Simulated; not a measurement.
# MnNiO2 (P4/mmm): further runs

Runs on MnNiO2. Level: PBEsol. Tasks: single point.

Program: an electronic-structure code. These are calculated values, not measurements. Logs are shortened: lines on timing, memory, paths and dates and some standing lists are left out, and cuts for length are marked.

**1. The structure**

It takes space group P4/mmm (No. 123, tetragonal). The conventional cell has a = 3.094 Å, b = 3.094 Å, c = 4.374 Å, α = 90.00°, β = 90.00°, γ = 90.00°. Ni (site symmetry 4/mmm) has 6 O at 2.19 Å as nearest neighbours. Mn (site symmetry 4/mmm) is surrounded by 6 O at 2.19 Å. O (site symmetry 4/mmm) is surrounded by 2 Ni at 2.19 Å and 4 Mn at 2.19 Å. O (site symmetry 4/mmm) has 2 Mn at 2.19 Å and 4 Ni at 2.19 Å as nearest neighbours.

The cell comes from a database or a generator and needn't be the stable form of this composition.

**2. Single point, PBEsol, collinear spin, ferromagnetic start**

Input file input.yaml:

```yaml
crystal:
  lattice:
    - [3.094437, 0.0, 0.0]
    - [0.0, 3.094437, 0.0]
    - [0.0, 0.0, 4.374087]
  atoms:
    - { symbol: Ni, position: [0.0, 0.0, 0.0], spin: 2.5 }
    - { symbol: Mn, position: [0.5, 0.5, 0.5], spin: 5.5 }
    - { symbol: O, position: [0.0, 0.0, 0.5] }
    - { symbol: O, position: [0.5, 0.5, 0.0] }
hamiltonian:
  xc: pbesol
  pseudopotentials: { kind: paw }
magnetization:
  spin_polarized: true
kpoints:
  mp_grid: { grid: [9, 9, 6] }
scf:
  occupations: { method: fermi_dirac, width: 0.05 }
output:
  forces: true
  stress: true
  eigenvalues: true
```

Potentials or basis: built-in PAW.

Started as:

```
$ dft run input.yaml --threads 2 --pin off --max-ram 5632MiB --backend cpu --events-out ev --progress --plain --runs-dir out
```

What it wrote:

```text
Warning: where an SCF of this run starts from atoms to list the orders of its open shells, Ni (site 0, from 0) starts with 2.00 μB on its 3d shell, in the place of the 2.50 μB that the deck gives it: its open shells can hold no more by Hund's first rule. To start from spheres of the given moment, type scf.initial_density.shell_occupations: []
Warning: where an SCF of this run starts from atoms to list the orders of its open shells, Mn (site 1, from 0) starts with 5.00 μB on its 3d shell, in the place of the 5.50 μB that the deck gives it: its open shells can hold no more by Hund's first rule. To start from spheres of the given moment, type scf.initial_density.shell_occupations: []
Warning: RAYON_NUM_THREADS=2 ignored (pool sized by the plan → 2); use --threads N
Engine: dft, aarch64-unknown-linux-gnu
Pseudopotentials: kind: paw
Pseudopotential: Ni, paw, valence charge 18, recommended cutoff 420 eV (normal), Ni.paw
Pseudopotential: Mn, paw, valence charge 15, recommended cutoff 420 eV (normal), Mn.paw
Pseudopotential: O, paw, valence charge 6, recommended cutoff 420 eV (normal), O.paw
Functional definition: PBEsol
  exchange = pbesol_x
  correlation = pbesol_c
Crystal: 4 atoms, lattice volume = 41.884 Å³
Basis set: ecut = 420 eV, 823 PW (Γ), exchange–correlation on 48×48×60 points (8 copies of the dense FFT grid, shifted against one another)
Bands: 32, of which v1, the nominal top of the filled ones, is band 23 counted from 1 (22 counted from 0)
Symmetry: 16 space group operations
Space group: P4/mmm (ITA 123), of the structure as read, at distance tolerance 3.5e-5 Å
Magnetic group: BNS 123.339 (UNI 999), of the structure as read, at distance tolerance 3.5e-5 Å
k-points: 60 of 486
Non-local potential: Ni, projectors of the file, l = 0: 3, l = 1: 2, l = 2: 3, l = 3: 1
Non-local potential: Mn, projectors of the file, l = 0: 3, l = 1: 2, l = 2: 3, l = 3: 1
Non-local potential: O, projectors of the file, l = 0: 2, l = 1: 2, l = 2: 1
PAW form: soft (Blöchl's): semilocal exchange-correlation on the pseudo side does not see the compensation charge
PAW frozen core: Ni, regenerated for the run's functional, and the local potential with it (the file was generated under x = pbe(κ = 0.804, μ = 0.2195149727645171), c = pbe(β = 0.06672455060314922))
PAW frozen core: Mn, regenerated for the run's functional, and the local potential with it (the file was generated under x = pbe(κ = 0.804, μ = 0.2195149727645171), c = pbe(β = 0.06672455060314922))
PAW frozen core: O, regenerated for the run's functional, and the local potential with it (the file was generated under x = pbe(κ = 0.804, μ = 0.2195149727645171), c = pbe(β = 0.06672455060314922))
PAW one-centre angular grid: Ni, 590 points (default); XC on 64 Gauss nodes
PAW one-centre angular grid: Mn, 590 points (default); XC on 64 Gauss nodes
PAW one-centre angular grid: O, 110 points (default); XC on 64 Gauss nodes
Initial density: superposition of atomic densities (chi_scale 0.1, normalization cell, long waves kept (reshape's long-wave potential 0.02 eV rms))
Starting moments: Σ|m| = 8 μB on 2 of 4 sites
Initial wavefunctions: pseudopotential atomic-orbital guess
Functional: x = pbesol(κ = 0.804, μ = 0.12345679012345678), c = pbesol(β = 0.046)
SCF iter   1: F=—  HF=-10793.716468 eV  |F-HF|=—  |Δ(HF+E_count)|=         —  Δρ=1.94e-1 (↑8.20e-2 ↓1.94e-1)  dr2=1.63e1  dr2_m=3.84e0  M=5.042 μB ∫|m|=5.051 μB  β_m=0.30  ethr=3.10e-3  ⟨swp⟩=5.2  Hψ=13325  notcnv=0
Mixer restart at iter 1: flushing history
preconditioner: auto → Kerker (q_TF=auto, 2.761 Å⁻¹)  [metal: Δε(μ)=0.004 eV  Ē_g=11.164 eV  σ=0.050 eV  W_gap=0.02  n_scr=14 (ndim 8)  ℏωp=30.9 eV  f_vac=0.000  D(μ)=2.70/eV (n_scr^D=28)]
spin=Collinear: Kerker preconditioning applied to the charge; magnetization (m = ρ↑ − ρ↓) channel mixes plain (no charge-response kernel on spin).
SCF iter   2: F=—  HF=-10793.360999 eV  |F-HF|=—  |Δ(HF+E_count)|=   3.55e-1  Δρ=6.82e-2 (↑3.47e-2 ↓6.82e-2)  dr2=1.99e0  dr2_m=5.76e-1  M=5.700 μB ∫|m|=5.700 μB  β_m=0.37  ethr=3.10e-3  ⟨swp⟩=2.9  Hψ=8707  notcnv=0  defer=270
SCF iter   3: F=—  HF=-10793.565774 eV  |F-HF|=—  |Δ(HF+E_count)|=   2.05e-1  Δρ=3.25e-2 (↑2.53e-2 ↓3.25e-2)  dr2=6.03e-1  dr2_m=1.45e-1  M=5.955 μB ∫|m|=5.957 μB  β_m=0.45  ethr=3.10e-3  ⟨swp⟩=2.0  Hψ=5692  notcnv=0  defer=337
SCF iter   4: F=—  HF=-10793.686803 eV  |F-HF|=—  |Δ(HF+E_count)|=   1.21e-1  Δρ=2.10e-2 (↑1.70e-2 ↓2.10e-2)  dr2=1.08e-1  dr2_m=1.01e-1  M=6.172 μB ∫|m|=6.174 μB  β_m=0.67  ethr=1.34e-3  ⟨swp⟩=2.0  Hψ=5346  notcnv=0  defer=341
SCF iter   5: F=—  HF=-10793.686181 eV  |F-HF|=—  |Δ(HF+E_count)|=         —  Δρ=1.08e-2 (↑1.08e-2 ↓4.10e-3)  dr2=3.99e-2  dr2_m=1.01e-2  M=6.172 μB ∫|m|=6.178 μB  β_m=0.67  ethr=2.40e-4  ⟨swp⟩=2.1  Hψ=7475  notcnv=0  defer=361
Mixer restart at iter 5: flushing history
SCF iter   6: F=—  HF=-10793.696519 eV  |F-HF|=—  |Δ(HF+E_count)|=   1.03e-2  Δρ=7.77e-3 (↑5.58e-3 ↓7.77e-3)  dr2=2.17e-2  dr2_m=9.15e-3  M=6.277 μB ∫|m|=6.284 μB  β_m=0.61  ethr=8.87e-5  ⟨swp⟩=2.5  Hψ=7079  notcnv=0  defer=361
SCF iter   7: F=—  HF=-10793.696887 eV  |F-HF|=—  |Δ(HF+E_count)|=   3.68e-4  Δρ=2.27e-3 (↑2.27e-3 ↓1.56e-3)  dr2=3.20e-3  dr2_m=6.43e-4  M=6.236 μB ∫|m|=6.244 μB  β_m=0.70  ethr=4.83e-5  ⟨swp⟩=2.5  Hψ=6660  notcnv=0  defer=359
SCF iter   8: F=—  HF=-10793.699348 eV  |F-HF|=—  |Δ(HF+E_count)|=   2.46e-3  Δρ=4.38e-3 (↑1.61e-3 ↓4.38e-3)  dr2=8.05e-3  dr2_m=1.22e-3  M=6.270 μB ∫|m|=6.279 μB  β_m=0.64  ethr=7.11e-6  ⟨swp⟩=2.0  Hψ=7675  notcnv=0  defer=358
SCF iter   9: F=—  HF=-10793.698326 eV  |F-HF|=—  |Δ(HF+E_count)|=   1.02e-3  Δρ=7.66e-4 (↑7.66e-4 ↓7.54e-4)  dr2=5.95e-4  dr2_m=7.35e-5  M=6.264 μB ∫|m|=6.273 μB  β_m=0.74  ethr=7.11e-6  ⟨swp⟩=2.0  Hψ=7103  notcnv=0  defer=358
SCF iter  10: F=—  HF=-10793.698374 eV  |F-HF|=—  |Δ(HF+E_count)|=   4.73e-5  Δρ=1.85e-4 (↑1.32e-4 ↓1.85e-4)  dr2=2.69e-5  dr2_m=1.03e-6  M=6.258 μB ∫|m|=6.267 μB  β_m=0.87  ethr=1.32e-6  ⟨swp⟩=2.0  Hψ=4629  notcnv=0  defer=358
SCF iter  11: F=—  HF=-10793.698238 eV  |F-HF|=—  |Δ(HF+E_count)|=   1.35e-4  Δρ=2.76e-4 (↑1.48e-4 ↓2.76e-4)  dr2=3.48e-5  dr2_m=8.58e-6  M=6.254 μB ∫|m|=6.263 μB  β_m=0.87  ethr=5.97e-8  ⟨swp⟩=2.4  Hψ=5292  notcnv=0  defer=358
SCF iter  12: F=—  HF=-10793.698242 eV  |F-HF|=—  |Δ(HF+E_count)|=   4.17e-6  Δρ=1.12e-4 (↑6.31e-5 ↓1.12e-4)  dr2=9.26e-6  dr2_m=1.06e-6  M=6.254 μB ∫|m|=6.263 μB  β_m=0.93  ethr=5.97e-8  ⟨swp⟩=2.0  Hψ=4407  notcnv=0  defer=358
SCF iter  13: F=—  HF=-10796.348205 eV  |F-HF|=—  |Δ(HF+E_count)|=         —  Δρ=2.18e-1 (↑2.18e-1 ↓2.15e-1)  dr2=2.49e-3  dr2_m=1.80e1  M=3.111 μB ∫|m|=5.727 μB  β_m=1.00  ethr=2.06e-8  ⟨swp⟩=2.0  Hψ=4343  notcnv=0  defer=358
Mixer restart at iter 13: flushing history
SCF iter  14: F=—  HF=-10793.668515 eV  |F-HF|=—  |Δ(HF+E_count)|=    2.68e0  Δρ=2.34e-2 (↑7.29e-3 ↓2.34e-2)  dr2=1.15e-1  dr2_m=7.90e-2  M=2.983 μB ∫|m|=5.801 μB  β_m=0.93  ethr=1.11e-4  ⟨swp⟩=3.4  Hψ=8393  notcnv=0  defer=358
SCF iter  15: F=—  HF=-10793.729390 eV  |F-HF|=—  |Δ(HF+E_count)|=   6.09e-2  Δρ=3.47e-2 (↑3.47e-2 ↓9.64e-3)  dr2=4.80e-1  dr2_m=6.95e-2  M=2.944 μB ∫|m|=6.031 μB  β_m=0.54  ethr=1.11e-4  ⟨swp⟩=2.5  Hψ=8524  notcnv=0  defer=363  recentre
SCF iter  16: F=—  HF=-10793.672885 eV  |F-HF|=—  |Δ(HF+E_count)|=   5.65e-2  Δρ=1.54e-2 (↑7.57e-3 ↓1.54e-2)  dr2=1.20e-1  dr2_m=1.46e-2  M=2.964 μB ∫|m|=5.831 μB  β_m=0.62  ethr=1.11e-4  ⟨swp⟩=2.7  Hψ=8088  notcnv=0  defer=362
SCF iter  17: F=—  HF=-10793.648458 eV  |F-HF|=—  |Δ(HF+E_count)|=   2.44e-2  Δρ=2.57e-3 (↑2.57e-3 ↓6.93e-4)  dr2=4.06e-3  dr2_m=4.00e-4  M=2.947 μB ∫|m|=5.945 μB  β_m=0.77  ethr=1.11e-4  ⟨swp⟩=2.2  Hψ=7251  notcnv=0  defer=364
SCF iter  18: F=—  HF=-10793.648659 eV  |F-HF|=—  |Δ(HF+E_count)|=         —  Δρ=1.09e-3 (↑1.09e-3 ↓6.52e-4)  dr2=1.28e-3  dr2_m=2.31e-5  M=2.946 μB ∫|m|=5.941 μB  ethr=9.03e-6  ⟨swp⟩=1.6  Hψ=4163  notcnv=0  defer=364
Mixer restart at iter 18: flushing history
SCF iter  19: F=—  HF=-10793.698242 eV  |F-HF|=—  |Δ(HF+E_count)|=         —  Δρ=1.45e-5 (↑1.45e-5 ↓1.35e-5)  dr2=2.11e-7  dr2_m=1.38e-8  M=6.255 μB ∫|m|=6.264 μB  β_m=0.77  ethr=2.06e-8  ⟨swp⟩=4.3  Hψ=8606  notcnv=0  defer=214
SCF iter  20: F=—  HF=-10793.698242 eV  |F-HF|=—  |Δ(HF+E_count)|=   7.99e-8  Δρ=2.89e-5 (↑9.86e-6 ↓2.89e-5)  dr2=3.68e-7  dr2_m=5.60e-8  M=6.255 μB ∫|m|=6.264 μB  β_m=0.77  ethr=4.69e-10  ⟨swp⟩=2.7  Hψ=7347  notcnv=0  defer=214
SCF iter  21: F=—  HF=-10793.698242 eV  |F-HF|=—  |Δ(HF+E_count)|=   4.59e-8  Δρ=9.74e-6 (↑9.74e-6 ↓8.37e-6)  dr2=4.93e-8  dr2_m=6.23e-9  M=6.255 μB ∫|m|=6.264 μB  β_m=0.67  ethr=4.69e-10  ⟨swp⟩=2.0  Hψ=6555  notcnv=0  defer=214
SCF iter  22: F=—  HF=-10793.698242 eV  |F-HF|=—  |Δ(HF+E_count)|=   3.17e-8  Δρ=7.22e-6 (↑3.68e-6 ↓7.22e-6)  dr2=4.09e-8  dr2_m=5.20e-9  M=6.255 μB ∫|m|=6.264 μB  β_m=0.70  ethr=1.10e-10  ⟨swp⟩=2.0  Hψ=6331  notcnv=0  defer=214
SCF iter  23: F=-10793.698242 eV  HF=-10793.698242 eV  |F-HF|=4.65e-8  |Δ(HF+E_count)|=   1.47e-9  Δρ=8.45e-6 (↑2.96e-6 ↓8.45e-6)  dr2=4.51e-8  dr2_m=4.15e-9  M=6.255 μB ∫|m|=6.264 μB  ethr=9.09e-11  ⟨swp⟩=5.6  Hψ=14121  notcnv=0
SCF 1 converged in 23 iterations: F = -10793.698242 eV  dr2 = 4.51e-8
SCF converged after 23 iterations
Magnetization: 6.2555 μB (25.6277 up, 19.3723 down)
Absolute magnetization: 6.2645 μB (∫|ρ↑−ρ↓|, with the PAW one-centre terms)
Spin contamination: 0.0295 ħ² per cell (⟨S²⟩ above its minimum at these occupations)
Per-site moments (μB) at R_I (Å): [(1.4216837080674698, 0.9021554437500001), (3.882475588244407, 0.9021554437500001), (0.20626864131603653, 0.9021554437500001), (0.23636139595984343, 0.9021554437500001)]
Free energy (F): -10793.698242 eV
Harris-Foulkes:  -10793.698242 eV  (|F-HF|=4.65e-8)
Internal energy: -10793.677670 eV  (E = F + TS)
E sigma→0 (E₀):  -10793.687956 eV
Entropy (-TS):   -0.020572 eV (-5.143 meV/atom)
Fermi energy:    12.873859 eV
--- Per-component energies (eV) ---
  E_band       = -614.955022
  E_kinetic    = 921.115649
  E_local      = -6444.560737  (includes V_loc(G=0)·N_el)
  E_nonlocal   = 997.847173
  E_hartree    = 2627.127312
  E_xc         = -335.732361
  E_vxc        = -431.751738  (∫ρ·V_xc dr)
  E_paw        = -3182.045435  (= ΣΔE_a)
  E_vpaw       = -911.876899  (= ΣTr[D̂ρ^β])
  E_aug_tail   = 0.005060  (compensation charges beyond the density's cutoff)
  E_ewald      = -5377.871846
  E_core_change = 0.437515  (= ΣΔE_core)
  E_smearing   = -0.020572  (= −TS)
  E_closure    = 0.000000  (closes the sum)
  Σ components = -10793.698242   (vs F -10793.698242, Δ=0.00e0)
--- Forces (eV/Å), atoms counted from 1 ---
  atom   1  Ni    -0.00000000     0.00000000     0.00000000
  atom   2  Mn     0.00000000    -0.00000000    -0.00000000
  atom   3  O      0.00000000     0.00000000     0.00000000
  atom   4  O     -0.00000000    -0.00000000    -0.00000000
  max |Σ_I F_I| component: 1.55e-28 eV/Å
--- Stress (GPa, compression-positive) ---
      -14.131693       0.000000       0.000000
        0.000000     -14.131693       0.000000
        0.000000       0.000000     -16.758212
  P = ⅓ Tr σ = -15.0072 GPa (-150.072 kbar)
--- Band table (eV; the first three rows and the last of 120) ---
  k-point 0 ↑: bands = ["-90.9397", "-68.5978", "-51.4906", "-51.4906", "-51.4689", "-37.4548", "-37.4548", "-37.4538", "-7.0607", "-5.9054", "6.1861", "8.4563", "8.4563", "8.9081", "9.6306", "9.6336", "9.6336", "9.9567", "9.9567", "10.0539", "10.1112", "10.2660", "10.4950", "10.9170", "11.1290", "11.1290", "13.0132", "18.0434", "21.6150", "23.7876", "27.2919", "27.2919"]
  k-point 1 ↑: bands = ["-90.9397", "-68.5978", "-51.4906", "-51.4906", "-51.4689", "-37.4548", "-37.4548", "-37.4540", "-6.9828", "-5.9537", "6.0975", "8.4510", "8.4510", "8.4940", "8.9425", "9.2522", "9.2522", "10.0723", "10.2269", "10.3623", "10.3623", "10.4759", "10.6930", "11.1442", "11.1677", "11.1677", "13.7373", "18.1126", "21.7385", "23.8980", "27.1090", "27.2388"]
  k-point 2 ↑: bands = ["-90.9397", "-68.5978", "-51.4906", "-51.4906", "-51.4689", "-37.4548", "-37.4548", "-37.4545", "-6.7883", "-6.0897", "6.0596", "7.2466", "8.4721", "8.4721", "8.8537", "8.8537", "9.0183", "10.1154", "10.1415", "10.4310", "10.7981", "10.7981", "10.9707", "11.2270", "11.2270", "11.4373", "15.2961", "17.9080", "22.5452", "24.2406", "25.8213", "27.1932"]
  k-point 59 ↓: bands = ["-89.1821", "-64.0115", "-49.7798", "-49.7699", "-49.7699", "-32.9889", "-32.9887", "-32.9700", "-5.7003", "-5.1721", "7.0801", "7.1679", "7.2722", "7.5379", "7.9774", "8.0895", "11.8984", "11.9131", "12.2937", "12.9265", "13.5728", "14.2475", "14.2923", "14.9636", "15.1891", "15.7859", "20.1226", "22.0089", "22.4557", "22.6033", "22.6844", "22.8135"]
```

Wall time 15 s (2 threads of Arm Neoverse V1, shared host); peak memory 0.47 GiB.

What came out:

* Free energy: -10793.6982 eV
* Pressure: -15.0 GPa
* Band gap on the k mesh: none (metal or under the smearing width)
* Net moment: 6.26 μB per cell
* Absolute moment: 6.26 μB per cell
* Site moments: Ni +1.42; Mn +3.88; O +0.21, +0.24 μB

Caveat: the pressure holds a Pulay correction of +0.7 GPa for the finite cutoff; semilocal functionals often make such compounds metallic where correlation or magnetic order opens a gap, which also shifts bond lengths; only a ferromagnetic start was run, and an antiferromagnetic order may lie lower in energy; the PAW data sets come from PBE, with cores solved anew for the run's functional, which leaves a small shift of forces and pressure.

(Part 1 of 2 ends here.)
